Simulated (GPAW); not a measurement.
Runs of GPAW 26.7.0 on AlFe3B. Symmetry: Pm-3m, No. 221, cubic system. The conventional cell has a = 3.822 Å, b = 3.822 Å, c = 3.822 Å, α = 90.00°, β = 90.00°, γ = 90.00°. Fe (site symmetry 4/mmm) has 2 B at 1.91 Å as nearest neighbours. Around Al (site symmetry m-3m) lie 12 Fe at 2.70 Å. B (site symmetry m-3m) is surrounded by 6 Fe at 1.91 Å. The cell comes from a database or a generator and needn't be the stable form of this composition.

```csv
level,gap on the mesh (eV),pressure (GPa),moment (μB),relaxed volume (Å³/atom)
PBEsol+D4,none,0.0,4.02,(a)
PBEsol+D3(BJ)+ATM,none,0.0,4.01,10.67
PBEsol,none,0.2,(b),10.85
PBEsol+D3,none,0.0,4.01,10.65
PBEsol+D3(BJ),none,0.0,4.00,10.62
```

Alike in all rows: task relaxation of cell and atoms; potentials or basis PAW data sets generated in the run's folder for this functional, pw; spin collinear, ferromagnetic start; cell relaxed; k mesh 6 × 6 × 6; cutoff (eV) 800; smearing fermi-dirac 0.05 eV.

Task: Fill in the values left out.

Result: (a) 10.70; (b) 4.06.

Caveats: each step starts from the last one's moments, so a moment once lost doesn't come back; the real-space grid changes only in steps as the cell moves; pairwise dispersion overbinds metals, which lowers pressure and volume (some runs).

A gap of «none» marks a metal or a gap under the smearing width.

Cost: 5 timed runs behind this (inputs of 5 atoms) took 3.8 to 5 min of wall time each (median 4.7 min), on one thread of Intel Xeon Platinum 8259CL (Skylake/Cascade Lake). Of these: PBEsol cell relaxation, 3.8 min; PBEsol+D3 cell relaxation, 4.7 min; PBEsol+D3(BJ) cell relaxation, 4.7 min; PBEsol+D4 cell relaxation, 5 min. Each time covers all that its run computed. The hosts were shared with other jobs, which can slow a run.
